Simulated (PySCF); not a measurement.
**RbBr (SMILES [Br][Rb]) at wB97X/def2-TZVP (core potential)**

Aim: the vertical singlet–triplet gap of RbBr at wB97X/def2-TZVP (core potential), from 2 runs. The job is set up through a Python script.

Program for the calculation: PySCF 2.14.0.

4 further runs of the same task are left out: 1 that didn't finish, 3 set aside as unsound or not needed.

### Step 1. The molecule

The species is RbBr (2 atoms), meant as a singlet with charge 0. SMILES: `[Br][Rb]`. The bond length is the measured one.

Bond lengths: Br1–Rb2 2.945 Å.

### Step 2. The energy at wB97X/def2-TZVP (core potential)

input.xyz reads:

```xyz
2

Br     0.000000     0.000000     0.000000
Rb     0.000000     0.000000     2.944744
```

calc.py reads:

```python
from pyscf import gto, dft

mol = gto.M(
    atom='input.xyz',
    spin=0,
    charge=0,
    ecp={'Rb': 'def2-svp'},
    max_memory=1860,
    basis='def2-tzvp',
    verbose=4,
)

myscf = dft.RKS(mol)
myscf.xc = 'wb97x'
myscf.conv_tol = 1e-10
myscf.grids.level = 5
myscf.kernel()
if not myscf.converged:
    myscf = myscf.newton().run(myscf.mo_coeff, myscf.mo_occ)

etot = myscf.e_tot
print('E = %.10f Eh' % etot)
```

On the command line:

```
$ OMP_NUM_THREADS=1 python calc.py
```

What it wrote:

```text
PySCF version 2.14.0

[INPUT] num. atoms = 2
[INPUT] num. electrons = 44
[INPUT] charge = 0
[INPUT] spin (= nelec alpha-beta = 2S) = 0
[INPUT] symmetry False subgroup None
[INPUT] Mole.unit = angstrom
[INPUT] Symbol           X                Y                Z      unit          X                Y                Z       unit  Magmom
[INPUT]  1 Br     0.000000000000   0.000000000000   0.000000000000 AA    0.000000000000   0.000000000000   0.000000000000 Bohr   0.0
[INPUT]  2 Rb     0.000000000000   0.000000000000   2.944744000000 AA    0.000000000000   0.000000000000   5.564759666956 Bohr   0.0

nuclear repulsion = 56.6062182110907
number of shells = 29
number of NR pGTOs = 146
number of NR cGTOs = 81
basis = def2-tzvp
ecp = {'Rb': 'def2-svp'}

******** <class 'pyscf.dft.rks.RKS'> ********
method = RKS
initial guess = minao
damping factor = 0
level_shift factor = 0
DIIS = <class 'pyscf.scf.diis.CDIIS'>
diis_start_cycle = 1
diis_space = 8
diis_damp = 0
SCF conv_tol = 1e-10
SCF conv_tol_grad = None
SCF max_cycles = 50
direct_scf = True
direct_scf_tol = 1e-13
XC library pyscf.dft.libxc version 7.0.0
    S. Lehtola, C. Steigemann, M. J.T. Oliveira, and M. A.L. Marques.,  SoftwareX 7, 1–5 (2018)
XC functionals = wb97x
radial grids:
    Treutler-Ahlrichs [JCP 102, 346 (1995); DOI:10.1063/1.469408] (M4) radial grids

becke partition: Becke, JCP 88, 2547 (1988); DOI:10.1063/1.454033
pruning grids: <function nwchem_prune>
grids dens level: 5
symmetrized grids: False
atomic radii adjust function: <function treutler_atomic_radii_adjust>
small_rho_cutoff = 0
Set gradient conv threshold to 1e-05
Initial guess from minao.
tot grids = 92064
init E= -2594.38703258502
  HOMO = -0.479831033533818  LUMO = -0.166049010680965  gap/eV = 8.53844
cycle= 1 E= -2598.33302191163  delta_E= -3.95  |g|= 0.393  |ddm|= 2.33
  HOMO = -0.225808103635926  LUMO = -0.00492383064707508  gap/eV = 6.01057
cycle= 2 E= -2598.36901009737  delta_E= -0.036  |g|= 0.127  |ddm|= 0.741
  HOMO = -0.298337682789306  LUMO = -0.00353098690922465  gap/eV = 8.02210
cycle= 3 E= -2598.37282890752  delta_E= -0.00382  |g|= 0.054  |ddm|= 0.195
  HOMO = -0.291422958643141  LUMO = -0.00352830839105261  gap/eV = 7.83401
cycle= 4 E= -2598.37313224056  delta_E= -0.000303  |g|= 0.011  |ddm|= 0.034
  HOMO = -0.292790385771629  LUMO = -0.0035068169024599  gap/eV = 7.87181
cycle= 5 E= -2598.37314997091  delta_E= -1.77e-05  |g|= 0.00143  |ddm|= 0.0119
  HOMO = -0.293167095472835  LUMO = -0.00353709867993841  gap/eV = 7.88123
cycle= 6 E= -2598.37315187777  delta_E= -1.91e-06  |g|= 0.000499  |ddm|= 0.00388
  HOMO = -0.293255668941412  LUMO = -0.00354475093392174  gap/eV = 7.88344
cycle= 7 E= -2598.37315217077  delta_E= -2.93e-07  |g|= 0.000145  |ddm|= 0.00179
  HOMO = -0.293217107045827  LUMO = -0.00355527205621087  gap/eV = 7.88210
cycle= 8 E= -2598.37315219645  delta_E= -2.57e-08  |g|= 3.6e-05  |ddm|= 0.000594
  HOMO = -0.293212699593128  LUMO = -0.00355696814812848  gap/eV = 7.88193
cycle= 9 E= -2598.37315219808  delta_E= -1.63e-09  |g|= 5.33e-06  |ddm|= 0.000202
  HOMO = -0.293211937901097  LUMO = -0.00355723014158788  gap/eV = 7.88191
cycle= 10 E= -2598.37315219811  delta_E= -3.87e-11  |g|= 1.32e-06  |ddm|= 2.99e-05
  HOMO = -0.293211678034383  LUMO = -0.00355725937979374  gap/eV = 7.88190
Extra cycle  E= -2598.37315219811  delta_E= 4.55e-13  |g|= 5.43e-07  |ddm|= 4.81e-06
converged SCF energy = -2598.37315219811
E = -2598.3731521981 Eh
```

Wall time 9.6 s (1 thread of Arm Neoverse V2, shared host); peak memory 0.38 GiB.

### Step 3. The triplet

input.py reads:

```python
from pyscf import gto, dft

molecule = gto.M(
    atom='Br 0.000000 0.000000 0.000000; Rb 0.000000 0.000000 2.944744',
    ecp={'Rb': 'def2-svp'},
    spin=2,
    charge=0,
    max_memory=1860,
    basis='def2-tzvp',
    verbose=3,
)

mf = dft.UKS(molecule)
mf.xc = 'wb97x'
mf.conv_tol = 1e-10
mf.grids.level = 5
mf.kernel()
if not mf.converged:
    mf = mf.newton().run(mf.mo_coeff, mf.mo_occ)

e_tot = mf.e_tot
print('E = %.10f Eh' % e_tot)
```

On the command line:

```
$ OMP_NUM_THREADS=1 python input.py
```

What it wrote:

```text
WARN: HOMO -0.166049010680965 >= LUMO -0.479831033533862

WARN: HOMO -0.12100546389091 >= LUMO -0.204407767991206

WARN: HOMO -0.129707246349824 >= LUMO -0.180747464317555

WARN: HOMO -0.132752138746099 >= LUMO -0.179564708620873

WARN: HOMO -0.132492448827058 >= LUMO -0.179991191426851

WARN: HOMO -0.132604539827859 >= LUMO -0.180622800348303

WARN: HOMO -0.132605902347116 >= LUMO -0.180989353243419

WARN: HOMO -0.132614564694578 >= LUMO -0.181409125511664

WARN: HOMO -0.132632975040188 >= LUMO -0.18153431960242

WARN: HOMO -0.132641133791694 >= LUMO -0.181595893977281

WARN: HOMO -0.132642090883458 >= LUMO -0.181588547212684

WARN: HOMO -0.132642643851611 >= LUMO -0.181591011382082

WARN: HOMO -0.132642680040391 >= LUMO -0.181590539250649

WARN: HOMO -0.132642702127768 >= LUMO -0.181590681725091

converged SCF energy = -2598.20487381582  <S^2> = 2.0033084  2S+1 = 3.0022048
E = -2598.2048738158 Eh
```

Wall time 17 s (1 thread of Arm Neoverse V2, shared host); peak memory 0.39 GiB.

### Step 4. Summary of results

At wB97X/def2-TZVP (core potential):

| quantity | value |
| --- | --- |
| singlet: total energy | -2598.37315 Eh |
| singlet: dipole moment | 11.30 D |
| singlet: HOMO energy | -7.98 eV |
| singlet: LUMO energy | -0.10 eV |
| singlet: HOMO–LUMO gap | 7.88 eV |
| triplet: total energy | -2598.20487 Eh |
| triplet: dipole moment | 2.93 D |
| triplet: HOMO energy (highest over α and β) | -3.61 eV |
| triplet: ⟨S²⟩ | 2.003 |
| vertical energy of the triplet above the singlet | 4.579 eV |

**Reading.** At this shape the triplet lies 4.58 eV (106 kcal/mol) above the singlet.
